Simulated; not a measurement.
# C2H7GaN radical: one molecule under many settings

How do the results and run time of C2H7GaN radical respond when the settings are drawn wide?

Computed with an electronic-structure code, Gaussian basis. Level: the settings change from run to run.

**1. The relaxed structure**

The structure was relaxed beforehand with PBE0-D4 in a triple-zeta def2 set.

SMILES `[CH2][N](C)[GaH2]`, 11 atoms, charge 0, spin multiplicity 2.

Atoms are counted from 1 here; the program's logs count them from 0.

Bond lengths: C1–N2 1.352 Å, C1–H5 1.081 Å, C1–H6 1.082 Å, N2–C3 1.452 Å, N2–Ga4 1.859 Å, C3–H7 1.096 Å, C3–H8 1.090 Å, C3–H9 1.096 Å, Ga4–H10 1.557 Å, Ga4–H11 1.556 Å. Angles: N2–C1–H5 119.4°, N2–C1–H6 120.0°, H5–C1–H6 120.6°, C1–N2–C3 115.4°, C1–N2–Ga4 124.6°, C3–N2–Ga4 120.0°, N2–C3–H7 110.8°, N2–C3–H8 110.3°, N2–C3–H9 110.8°, H7–C3–H8 108.4°, H7–C3–H9 108.0°, H8–C3–H9 108.4°, N2–Ga4–H10 113.7°, N2–Ga4–H11 115.2°, H10–Ga4–H11 131.0°.

**2. PBE-QIDH/def2-TZVPP**

This run has high accuracy.

in.yaml reads:

```yaml
crystal:
  periodic: [false, false, false]
  atoms:
    - {symbol: C, position_ang: [-0.195288, 1.465689, 0.327954]}
    - {symbol: N, position_ang: [-0.010524, 0.170435, -0.014384]}
    - {symbol: C, position_ang: [-0.193434, -0.789810, 1.059051]}
    - {symbol: Ga, position_ang: [0.448833, -0.416456, -1.717794]}
    - {symbol: H, position_ang: [-0.074924, 2.234931, -0.421291]}
    - {symbol: H, position_ang: [-0.464001, 1.723570, 1.344141]}
    - {symbol: H, position_ang: [-1.209298, -0.730163, 1.465313]}
    - {symbol: H, position_ang: [-0.028041, -1.803120, 0.692121]}
    - {symbol: H, position_ang: [0.510291, -0.598374, 1.876753]}
    - {symbol: H, position_ang: [0.597715, -1.962115, -1.828787]}
    - {symbol: H, position_ang: [0.618672, 0.705404, -2.783066]}
basis:
  gaussian: {orbitals: def2-TZVPP}
magnetization: {spin_polarized: true, initial_magnetization: 1}
hamiltonian: {xc: {name: PBE-QIDH}}
accuracy: high
output: {forces: true}
```

The run is started by

```
$ dft run in.yaml --threads 4 --pin off --events-out ev --progress --plain --max-ram 10444MiB
```

Log, shortened:

```text
Functional definition: PBE-QIDH
  name "PBE-QIDH"
  cite "Brémond, Sancho-García, Pérez-Jiménez & Adamo, J. Chem. Phys. 141, 031101 (2014) doi:10.1063/1.4890314"
  cite "Perdew, Burke & Ernzerhof, Phys. Rev. Lett. 77, 3865 (1996) doi:10.1103/PhysRevLett.77.3865"
[...]
4244 factors; integrals over basis functions are off by at most 4.8e-8 eV
[...]
mean field -56026.95436148 eV, -2058.9525963506 hartree, gradient 2.1e-8 eV, S^2 0.761087; 0 other end points of the search recorded, 0 dependent functions left out
12 core orbitals not correlated: weight in the atoms' cores, before any rotation towards them, 1.000 or more for the frozen orbitals, at most 0.000 for the correlated occupied ones
reference -56026.95436275 eV, -2058.9525963974 hartree; 17, 16 occupied and 210, 211 virtual orbitals, 4244 factors
second order -23.91085317 eV of doubles, -0.00000000 eV of singles
[...]
Total energy: -56034.92464714 eV, -2059.2454989462 hartree
Atom 0 at    -0.195288     1.465689     0.327954 Å, force    -0.063064     0.429115     0.117840 eV/Å
Atom 1 at    -0.010524     0.170435    -0.014384 Å, force     0.118284    -0.501912    -0.314928 eV/Å
Atom 2 at    -0.193434    -0.789810     1.059051 Å, force    -0.019487    -0.010617     0.072948 eV/Å
Atom 3 at     0.448833    -0.416456    -1.717794 Å, force    -0.072268     0.119199     0.257647 eV/Å
Atom 4 at    -0.074924     2.234931    -0.421291 Å, force    -0.022287    -0.146820     0.139695 eV/Å
Atom 5 at    -0.464001     1.723570     1.344141 Å, force     0.053072    -0.067314    -0.194246 eV/Å
Atom 6 at    -1.209298    -0.730163     1.465313 Å, force     0.177466    -0.001740    -0.075865 eV/Å
Atom 7 at    -0.028041    -1.803120     0.692121 Å, force    -0.027484     0.175032     0.060868 eV/Å
Atom 8 at     0.510291    -0.598374     1.876753 Å, force    -0.121556    -0.023631    -0.147096 eV/Å
Atom 9 at     0.597715    -1.962115    -1.828787 Å, force    -0.010156     0.165213    -0.011824 eV/Å
Atom 10 at     0.618672     0.705404    -2.783066 Å, force    -0.012519    -0.136525     0.094960 eV/Å
Dipole moment:    -0.020961    -0.105944     0.120292 e Å
```

Run time: 50 s. Hardware: 4 threads of Intel Xeon 6975P-C, shared host; peak memory 2.2 GiB.

Largest force 0.604 eV/Å, dipole 0.78 D, ⟨S²⟩ 0.761.

**3. wB97/cc-pVTZ**

Edit in.yaml of step 2 so:

```diff
@@ -15,6 +15,4 @@
 basis:
-  gaussian: {orbitals: def2-TZVPP}
+  gaussian: {orbitals: cc-pVTZ}
 magnetization: {spin_polarized: true, initial_magnetization: 1}
-hamiltonian: {xc: {name: PBE-QIDH}}
-accuracy: high
-output: {forces: true}
+hamiltonian: {xc: {name: wB97}}
```

The command is unchanged.

Log, shortened:

```text
Functional definition: wB97
  name "wB97"
  cite "Chai & Head-Gordon, J. Chem. Phys. 128, 084106 (2008) doi:10.1063/1.2834918"
  cite "Becke, J. Chem. Phys. 107, 8554 (1997) doi:10.1063/1.475007"
[...]
  # The coefficients of nought are those of the uniform gas.
[...]
      + integral(e_c_pw_opposite_spin*poly(b97_u_opposite, 1, cos1, cos2, cos3, cos4))
1286 factors; their error is unknown
417 factors; integrals over basis functions are off by at most 1.9e-5 eV
[...]
mean field -56060.21013991 eV, -2060.1747236666 hartree, gradient 6.9e-5 eV, S^2 0.756802; 0 other end points of the search recorded, 0 dependent functions left out
reference -56060.21012949 eV, -2060.1747232837 hartree; 29, 28 occupied and 202, 203 virtual orbitals, 1286 factors
Total energy: -56060.21012949 eV, -2060.1747232837 hartree
```

It took 5.5 s on 4 threads of Intel Xeon 6975P-C, shared host; peak memory 0.63 GiB.

⟨S²⟩ 0.757.

**4. RPBE/ANO-RCC-VTZP**

Set apart from the defaults: restricted open-shell orbitals, density fitting with def2-universal-jkfit, a grid of angular degree 47.

Edit in.yaml of step 3 so:

```diff
@@ -15,4 +15,5 @@
 basis:
-  gaussian: {orbitals: cc-pVTZ}
-magnetization: {spin_polarized: true, initial_magnetization: 1}
-hamiltonian: {xc: {name: wB97}}
+  gaussian: {orbitals: ANO-RCC-VTZP, fitting: {mean_field: def2-universal-jkfit}, final_grid: {core_spheres: 20, valence_spheres: 16, degree: 47}}
+magnetization: {spin_polarized: false, initial_magnetization: 1}
+hamiltonian: {xc: {name: RPBE}}
+output: {forces: true}
```

Same command.

Log, shortened:

```text
Functional definition: RPBE
  name "RPBE"
  cite "Hammer, Hansen & Nørskov, Phys. Rev. B 59, 7413 (1999) doi:10.1103/PhysRevB.59.7413"
  cite "Perdew, Burke & Ernzerhof, Phys. Rev. Lett. 77, 3865 (1996) doi:10.1103/PhysRevLett.77.3865"
[...]
619 factors; integrals over basis functions are off by at most 5.9e-1 eV
[...]
mean field -56574.73725538 eV, -2079.0832464009 hartree, gradient 4.0e-5 eV, S^2 0.750000; 2 other end points of the search recorded, 0 dependent functions left out
[...]
reference -56574.73734445 eV, -2079.0832496743 hartree; 29, 28 occupied and 202, 203 virtual orbitals, 619 factors
Total energy: -56574.73734445 eV, -2079.0832496743 hartree
Relativity: scalar
Atom 0 at    -0.195288     1.465689     0.327954 Å, force    -0.021720     0.192286     0.021190 eV/Å
Atom 1 at    -0.010524     0.170435    -0.014384 Å, force    -0.034249     0.337382     0.043169 eV/Å
Atom 2 at    -0.193434    -0.789810     1.059051 Å, force    -0.042854    -0.372597     0.285587 eV/Å
Atom 3 at     0.448833    -0.416456    -1.717794 Å, force     0.194163    -0.274042    -0.714048 eV/Å
Atom 4 at    -0.074924     2.234931    -0.421291 Å, force     0.022366     0.177569    -0.149962 eV/Å
Atom 5 at    -0.464001     1.723570     1.344141 Å, force    -0.059501     0.088735     0.218980 eV/Å
Atom 6 at    -1.209298    -0.730163     1.465313 Å, force    -0.218583     0.001799     0.098350 eV/Å
Atom 7 at    -0.028041    -1.803120     0.692121 Å, force     0.028963    -0.211236    -0.051782 eV/Å
Atom 8 at     0.510291    -0.598374     1.876753 Å, force     0.148841     0.031184     0.186098 eV/Å
Atom 9 at     0.597715    -1.962115    -1.828787 Å, force    -0.008072     0.035562     0.022307 eV/Å
Atom 10 at     0.618672     0.705404    -2.783066 Å, force    -0.009353    -0.006641     0.040111 eV/Å
Dipole moment:    -0.059365    -0.029162     0.254088 e Å
```

It took 8 s on 4 threads of Intel Xeon 6975P-C, shared host; peak memory 0.74 GiB.

Largest force 0.789 eV/Å, dipole 1.26 D.

**5. LC-wPBE/def2-SVP**

Set apart from the defaults: density fitting with cc-pVTZ-jkfit, high accuracy, the search for lower states set to full.

Edit in.yaml of step 4 so:

```diff
@@ -15,5 +15,7 @@
 basis:
-  gaussian: {orbitals: ANO-RCC-VTZP, fitting: {mean_field: def2-universal-jkfit}, final_grid: {core_spheres: 20, valence_spheres: 16, degree: 47}}
-magnetization: {spin_polarized: false, initial_magnetization: 1}
-hamiltonian: {xc: {name: RPBE}}
+  gaussian: {orbitals: def2-SVP, fitting: {mean_field: cc-pVTZ-jkfit}}
+magnetization: {spin_polarized: true, initial_magnetization: 1}
+hamiltonian: {xc: {name: LC-wPBE}}
+accuracy: high
+scf: {lower_state_search: full}
 output: {forces: true}
```

The command is unchanged.

Log, shortened:

```text
Functional definition: LC-wPBE
  name "LC-wPBE"
  cite "Vydrov & Scuseria, J. Chem. Phys. 125, 234109 (2006) doi:10.1063/1.2409292"
  cite "Heyd & Scuseria, J. Chem. Phys. 120, 7274 (2004) doi:10.1063/1.1668634"
  cite "Ernzerhof & Perdew, J. Chem. Phys. 109, 3313 (1998) doi:10.1063/1.476928"
  cite "Perdew, Burke & Ernzerhof, Phys. Rev. Lett. 77, 3865 (1996) doi:10.1103/PhysRevLett.77.3865"
  parent pbe
[...]
654 factors; integrals over basis functions are off by at most 1.4e-1 eV
654 factors; integrals over basis functions are off by at most 1.5e-6 eV
[...]
mean field -56036.21368306 eV, -2059.2928701425 hartree, gradient 8.6e-8 eV, S^2 0.758671; 3 other end points of the search recorded, 0 dependent functions left out
[...]
reference -56036.21368306 eV, -2059.2928701425 hartree; 29, 28 occupied and 80, 81 virtual orbitals, 654 factors
[...]
Atom 1 at    -0.010524     0.170435    -0.014384 Å, force     0.228372    -1.039926    -0.595359 eV/Å
Atom 2 at    -0.193434    -0.789810     1.059051 Å, force     0.036226     0.233613    -0.238063 eV/Å
Atom 3 at     0.448833    -0.416456    -1.717794 Å, force    -0.111268     0.190372     0.395319 eV/Å
Atom 4 at    -0.074924     2.234931    -0.421291 Å, force     0.035521     0.276699    -0.237740 eV/Å
Atom 5 at    -0.464001     1.723570     1.344141 Å, force    -0.084064     0.085027     0.317623 eV/Å
Atom 6 at    -1.209298    -0.730163     1.465313 Å, force    -0.213618    -0.018848     0.107851 eV/Å
Atom 7 at    -0.028041    -1.803120     0.692121 Å, force     0.029746    -0.265365    -0.037638 eV/Å
Atom 8 at     0.510291    -0.598374     1.876753 Å, force     0.143081     0.009757     0.193781 eV/Å
Atom 9 at     0.597715    -1.962115    -1.828787 Å, force    -0.000898     0.146248    -0.043941 eV/Å
Atom 10 at     0.618672     0.705404    -2.783066 Å, force    -0.004303    -0.145636     0.064179 eV/Å
Dipole moment:    -0.017771    -0.122846     0.112813 e Å
```

Run time: 6.5 s. Hardware: 4 threads of Intel Xeon 6975P-C, shared host; peak memory 0.4 GiB.

Largest force 1.220 eV/Å, dipole 0.81 D, ⟨S²⟩ 0.759.

**6. BLYP/def2-mTZVP**

Set apart from the defaults: high accuracy.

Edit in.yaml of step 5 so:

```diff
@@ -15,7 +15,5 @@
 basis:
-  gaussian: {orbitals: def2-SVP, fitting: {mean_field: cc-pVTZ-jkfit}}
+  gaussian: {orbitals: def2-mTZVP}
 magnetization: {spin_polarized: true, initial_magnetization: 1}
-hamiltonian: {xc: {name: LC-wPBE}}
+hamiltonian: {xc: {name: BLYP}}
 accuracy: high
-scf: {lower_state_search: full}
-output: {forces: true}
```

The command is unchanged.

Log, shortened:

```text
Functional definition: BLYP
  name "BLYP"
  cite "Becke, Phys. Rev. A 38, 3098 (1988) doi:10.1103/PhysRevA.38.3098"
  cite "Lee, Yang & Parr, Phys. Rev. B 37, 785 (1988) doi:10.1103/PhysRevB.37.785"
[...]
2372 factors; integrals over basis functions are off by at most 4.8e-9 eV
[...]
mean field -56055.72151127 eV, -2060.0097696066 hartree, gradient 1.5e-8 eV, S^2 0.753758; 1 other end points of the search recorded, 0 dependent functions left out
reference -56055.72157293 eV, -2060.0097718723 hartree; 29, 28 occupied and 85, 86 virtual orbitals, 2372 factors
Total energy: -56055.72157293 eV, -2060.0097718723 hartree
```

Wall time 2.7 s (4 threads of Intel Xeon 6975P-C, shared host); peak memory 0.42 GiB.

⟨S²⟩ 0.754.

**7. r2SCAN50/aug-pcseg-2**

This run has D3(BJ) dispersion, high accuracy.

Edit in.yaml of step 6 so:

```diff
@@ -15,5 +15,6 @@
 basis:
-  gaussian: {orbitals: def2-mTZVP}
+  gaussian: {orbitals: aug-pcseg-2}
 magnetization: {spin_polarized: true, initial_magnetization: 1}
-hamiltonian: {xc: {name: BLYP}}
+hamiltonian: {xc: {name: r2SCAN50}, dispersion: d3bj}
 accuracy: high
+output: {forces: true}
```

Same command.

Log, shortened:

```text
Warning: the engine holds no damping parameters fitted to this dispersion correction and functional, so the run takes those fitted to r2scan50 beside the three-body term, which d3bj leaves out (hamiltonian.dispersion, under Limitations)
Functional definition: r2SCAN50
  name "r2SCAN50"
  cite "Bursch, Neugebauer, Ehlert & Grimme, J. Chem. Phys. 156, 134105 (2022) doi:10.1063/5.0086040"
  cite "Furness, Kaplan, Ning, Perdew & Sun, J. Phys. Chem. Lett. 11, 8208 (2020) doi:10.1021/acs.jpclett.0c02405"
  cite "Furness, Kaplan, Ning, Perdew & Sun, J. Phys. Chem. Lett. 11, 9248 (2020) doi:10.1021/acs.jpclett.0c03077"
  parent r2scan
[...]
5290 factors; integrals over basis functions are off by at most 4.6e-9 eV
[...]
mean field -56052.01055561 eV, -2059.8733945015 hartree, gradient 4.3e-8 eV, S^2 0.762107; 0 other end points of the search recorded, 0 dependent functions left out
[...]
Atom 0 at    -0.195288     1.465689     0.327954 Å, force    -0.057364     0.399290     0.102781 eV/Å
Atom 1 at    -0.010524     0.170435    -0.014384 Å, force     0.121182    -0.618820    -0.288418 eV/Å
Atom 2 at    -0.193434    -0.789810     1.059051 Å, force    -0.003727     0.093540    -0.027037 eV/Å
Atom 3 at     0.448833    -0.416456    -1.717794 Å, force    -0.127196     0.198723     0.458516 eV/Å
Atom 4 at    -0.074924     2.234931    -0.421291 Å, force    -0.043571    -0.256783     0.263599 eV/Å
Atom 5 at    -0.464001     1.723570     1.344141 Å, force     0.094274    -0.092076    -0.354992 eV/Å
Atom 6 at    -1.209298    -0.730163     1.465313 Å, force     0.324996    -0.024024    -0.125631 eV/Å
Atom 7 at    -0.028041    -1.803120     0.692121 Å, force    -0.054973     0.328111     0.126864 eV/Å
Atom 8 at     0.510291    -0.598374     1.876753 Å, force    -0.225852    -0.065143    -0.257010 eV/Å
Atom 9 at     0.597715    -1.962115    -1.828787 Å, force    -0.011885     0.216117    -0.021346 eV/Å
Atom 10 at     0.618672     0.705404    -2.783066 Å, force    -0.015884    -0.178934     0.122675 eV/Å
Dipole moment:    -0.008525    -0.117762     0.072830 e Å
```

Wall time 56 s (4 threads of Intel Xeon 6975P-C, shared host); peak memory 5 GiB.

Largest force 0.693 eV/Å, dipole 0.67 D, ⟨S²⟩ 0.762.

**8. revPBE0/aug-cc-pVDZ**

Edit in.yaml of step 7 so:

```diff
@@ -15,6 +15,4 @@
 basis:
-  gaussian: {orbitals: aug-pcseg-2}
+  gaussian: {orbitals: aug-cc-pVDZ}
 magnetization: {spin_polarized: true, initial_magnetization: 1}
-hamiltonian: {xc: {name: r2SCAN50}, dispersion: d3bj}
-accuracy: high
-output: {forces: true}
+hamiltonian: {xc: {name: revPBE0}}
```

Same command.

Log, shortened:

```text
Functional definition: revPBE0
  name "revPBE0"
  cite "Zhang & Yang, Phys. Rev. Lett. 80, 890 (1998) doi:10.1103/PhysRevLett.80.890"
  cite "Adamo & Barone, J. Chem. Phys. 110, 6158 (1999) doi:10.1063/1.478522"
  cite "Perdew, Burke & Ernzerhof, Phys. Rev. Lett. 77, 3865 (1996) doi:10.1103/PhysRevLett.77.3865"
[...]
1661 factors; their error is unknown
[...]
mean field -56048.79433795 eV, -2059.7552006825 hartree, gradient 2.2e-5 eV, S^2 0.758514; 0 other end points of the search recorded, 0 dependent functions left out
reference -56048.79442817 eV, -2059.7552039977 hartree; 29, 28 occupied and 139, 140 virtual orbitals, 1661 factors
Total energy: -56048.79442817 eV, -2059.7552039977 hartree
```

It took 2.8 s on 4 threads of Intel Xeon 6975P-C, shared host; peak memory 0.66 GiB.

⟨S²⟩ 0.759.

**9. CAM-B3LYP/6-31G***

Set apart from the defaults: atoms shaken by 0.08 Å.

in.yaml reads:

```yaml
crystal:
  periodic: [false, false, false]
  atoms:
    - {symbol: C, position_ang: [-0.178894, 1.346255, 0.363686]}
    - {symbol: N, position_ang: [-0.035339, 0.142781, -0.172733]}
    - {symbol: C, position_ang: [-0.267262, -0.802748, 1.146929]}
    - {symbol: Ga, position_ang: [0.514506, -0.391102, -1.682065]}
    - {symbol: H, position_ang: [-0.261559, 2.163261, -0.456670]}
    - {symbol: H, position_ang: [-0.225413, 1.629084, 1.312333]}
    - {symbol: H, position_ang: [-1.145332, -0.721466, 1.350439]}
    - {symbol: H, position_ang: [0.056882, -1.832894, 0.785784]}
    - {symbol: H, position_ang: [0.606500, -0.691874, 1.841997]}
    - {symbol: H, position_ang: [0.706559, -1.932027, -1.833981]}
    - {symbol: H, position_ang: [0.634621, 0.814870, -2.744359]}
basis:
  gaussian: {orbitals: "6-31G*"}
magnetization: {spin_polarized: true, initial_magnetization: 1}
hamiltonian: {xc: {name: CAM-B3LYP}}
output: {forces: true}
```

Same command.

Log, shortened:

```text
Functional definition: CAM-B3LYP
  name "CAM-B3LYP"
  cite "Yanai, Tew & Handy, Chem. Phys. Lett. 393, 51 (2004) doi:10.1016/j.cplett.2004.06.011"
  cite "Iikura, Tsuneda, Yanai & Hirao, J. Chem. Phys. 115, 3540 (2001) doi:10.1063/1.1383587"
  cite "Becke, Phys. Rev. A 38, 3098 (1988) doi:10.1103/PhysRevA.38.3098"
  cite "Lee, Yang & Parr, Phys. Rev. B 37, 785 (1988) doi:10.1103/PhysRevB.37.785"
  cite "Vosko, Wilk & Nusair, Can. J. Phys. 58, 1200 (1980) doi:10.1139/p80-159"
[...]
  # Exact exchange under (alpha + beta erf(omega r))/r, Becke's under what is left of 1/r.
[...]
964 factors; integrals over basis functions are off by at most 1.1e-3 eV
324 factors; integrals over basis functions are off by at most 6.3e-6 eV
[...]
mean field -56045.61675978 eV, -2059.6384268384 hartree, gradient 4.2e-5 eV, S^2 0.757743; 0 other end points of the search recorded, 0 dependent functions left out
[...]
Atom 1 at    -0.035339     0.142781    -0.172733 Å, force    -1.528206    -1.843549     8.122952 eV/Å
Atom 2 at    -0.267262    -0.802748     1.146929 Å, force    13.900624    -2.725819    -6.414987 eV/Å
Atom 3 at     0.514506    -0.391102    -1.682065 Å, force     1.310506    -0.968478    -4.429891 eV/Å
Atom 4 at    -0.261559     2.163261    -0.456670 Å, force     0.223319    -0.963944     1.758859 eV/Å
Atom 5 at    -0.225413     1.629084     1.312333 Å, force    -0.186253     0.607435     4.252715 eV/Å
Atom 6 at    -1.145332    -0.721466     1.350439 Å, force   -10.596277     1.023434     3.306666 eV/Å
Atom 7 at     0.056882    -1.832894     0.785784 Å, force    -1.338895     0.785743     0.244096 eV/Å
Atom 8 at     0.606500    -0.691874     1.841997 Å, force    -1.465802     1.080456     0.013169 eV/Å
Atom 9 at     0.706559    -1.932027    -1.833981 Å, force    -0.006370     0.082413    -0.104381 eV/Å
Atom 10 at     0.634621     0.814870    -2.744359 Å, force     0.039543    -0.614800     0.334055 eV/Å
Dipole moment:    -0.039694    -0.113269     0.432626 e Å
```

It took 1.7 s on 4 threads of Intel Xeon 6975P-C, shared host; peak memory 0.34 GiB.

Largest force 15.550 eV/Å, dipole 2.16 D, ⟨S²⟩ 0.758.

**10. r2SCAN0/ANO-RCC-VTZP**

Set apart from the defaults: finite nuclei, D4 dispersion, high accuracy.

in.yaml reads:

```yaml
crystal:
  periodic: [false, false, false]
  atoms:
    - {symbol: C, position_ang: [-0.195288, 1.465689, 0.327954]}
    - {symbol: N, position_ang: [-0.010524, 0.170435, -0.014384]}
    - {symbol: C, position_ang: [-0.193434, -0.789810, 1.059051]}
    - {symbol: Ga, position_ang: [0.448833, -0.416456, -1.717794]}
    - {symbol: H, position_ang: [-0.074924, 2.234931, -0.421291]}
    - {symbol: H, position_ang: [-0.464001, 1.723570, 1.344141]}
    - {symbol: H, position_ang: [-1.209298, -0.730163, 1.465313]}
    - {symbol: H, position_ang: [-0.028041, -1.803120, 0.692121]}
    - {symbol: H, position_ang: [0.510291, -0.598374, 1.876753]}
    - {symbol: H, position_ang: [0.597715, -1.962115, -1.828787]}
    - {symbol: H, position_ang: [0.618672, 0.705404, -2.783066]}
basis:
  gaussian: {orbitals: ANO-RCC-VTZP, nuclear_model: gaussian}
magnetization: {spin_polarized: true, initial_magnetization: 1}
hamiltonian: {xc: {name: r2SCAN0}, dispersion: d4}
accuracy: high
```

Same command.

Log, shortened:

```text
Functional definition: r2SCAN0
  name "r2SCAN0"
  cite "Bursch, Neugebauer, Ehlert & Grimme, J. Chem. Phys. 156, 134105 (2022) doi:10.1063/5.0086040"
  cite "Furness, Kaplan, Ning, Perdew & Sun, J. Phys. Chem. Lett. 11, 8208 (2020) doi:10.1021/acs.jpclett.0c02405"
  cite "Furness, Kaplan, Ning, Perdew & Sun, J. Phys. Chem. Lett. 11, 9248 (2020) doi:10.1021/acs.jpclett.0c03077"
  parent r2scan
[...]
4467 factors; integrals over basis functions are off by at most 4.3e-9 eV
[...]
mean field -56571.11139151 eV, -2078.9499983614 hartree, gradient 5.1e-8 eV, S^2 0.763322; 0 other end points of the search recorded, 0 dependent functions left out
reference -56571.11139961 eV, -2078.9499986590 hartree; 29, 28 occupied and 202, 203 virtual orbitals, 4467 factors
Total energy: -56571.17436428 eV, -2078.9523125680 hartree
Relativity: scalar
```

Run time: 59 s. Hardware: 4 threads of Intel Xeon 6975P-C, shared host; peak memory 2.5 GiB.

⟨S²⟩ 0.763.

**11. The runs in one table**

```csv
level,charge,multiplicity,geometry,functions,energy (eV),time
PBE-QIDH/def2-TZVPP,0,2,relaxed,239,-56034.925,50 s
wB97/cc-pVTZ,0,2,relaxed,231,-56060.210,5.5 s
RPBE/ANO-RCC-VTZP,0,2,relaxed,231,-56574.737,8 s
LC-wPBE/def2-SVP,0,2,relaxed,109,-56036.214,6.5 s
BLYP/def2-mTZVP,0,2,relaxed,114,-56055.722,2.7 s
r2SCAN50/aug-pcseg-2,0,2,relaxed,358,-56052.084,56 s
revPBE0/aug-cc-pVDZ,0,2,relaxed,168,-56048.794,2.8 s
CAM-B3LYP/6-31G*,0,2,shaken,94,-56045.617,1.7 s
r2SCAN0/ANO-RCC-VTZP,0,2,relaxed,231,-56571.174,59 s
```

**12. Summary of results**

| quantity | value |
| --- | --- |
| runs | 9 |
| quickest | CAM-B3LYP/6-31G*, 1.7 s |
| slowest | r2SCAN0/ANO-RCC-VTZP, 59 s |
| spread of total energies, same state and geometry | 539.8 eV |
| dipole, same state and geometry | 0.67 to 1.26 D |

In words: Run time spans a factor of 34, from CAM-B3LYP/6-31G* to r2SCAN0/ANO-RCC-VTZP. The jobs differ in tasks and options as well as level. The totals spread over 540 eV; they can't be compared across methods or bases. Some of these runs are scalar-relativistic and others not, which shifts the totals of all-electron atoms past neon by several eV an atom and more; core potentials, where a basis has them, take the core out of the total altogether. At the PBE0-D4/def2-TZVP geometry and in the same state, the sound runs without point charges leave forces up to 1.22 eV/Å (LC-wPBE/def2-SVP), against 15.6 eV/Å where the atoms were moved. At that geometry and state the dipole changes by 89 % between the lowest and highest value.
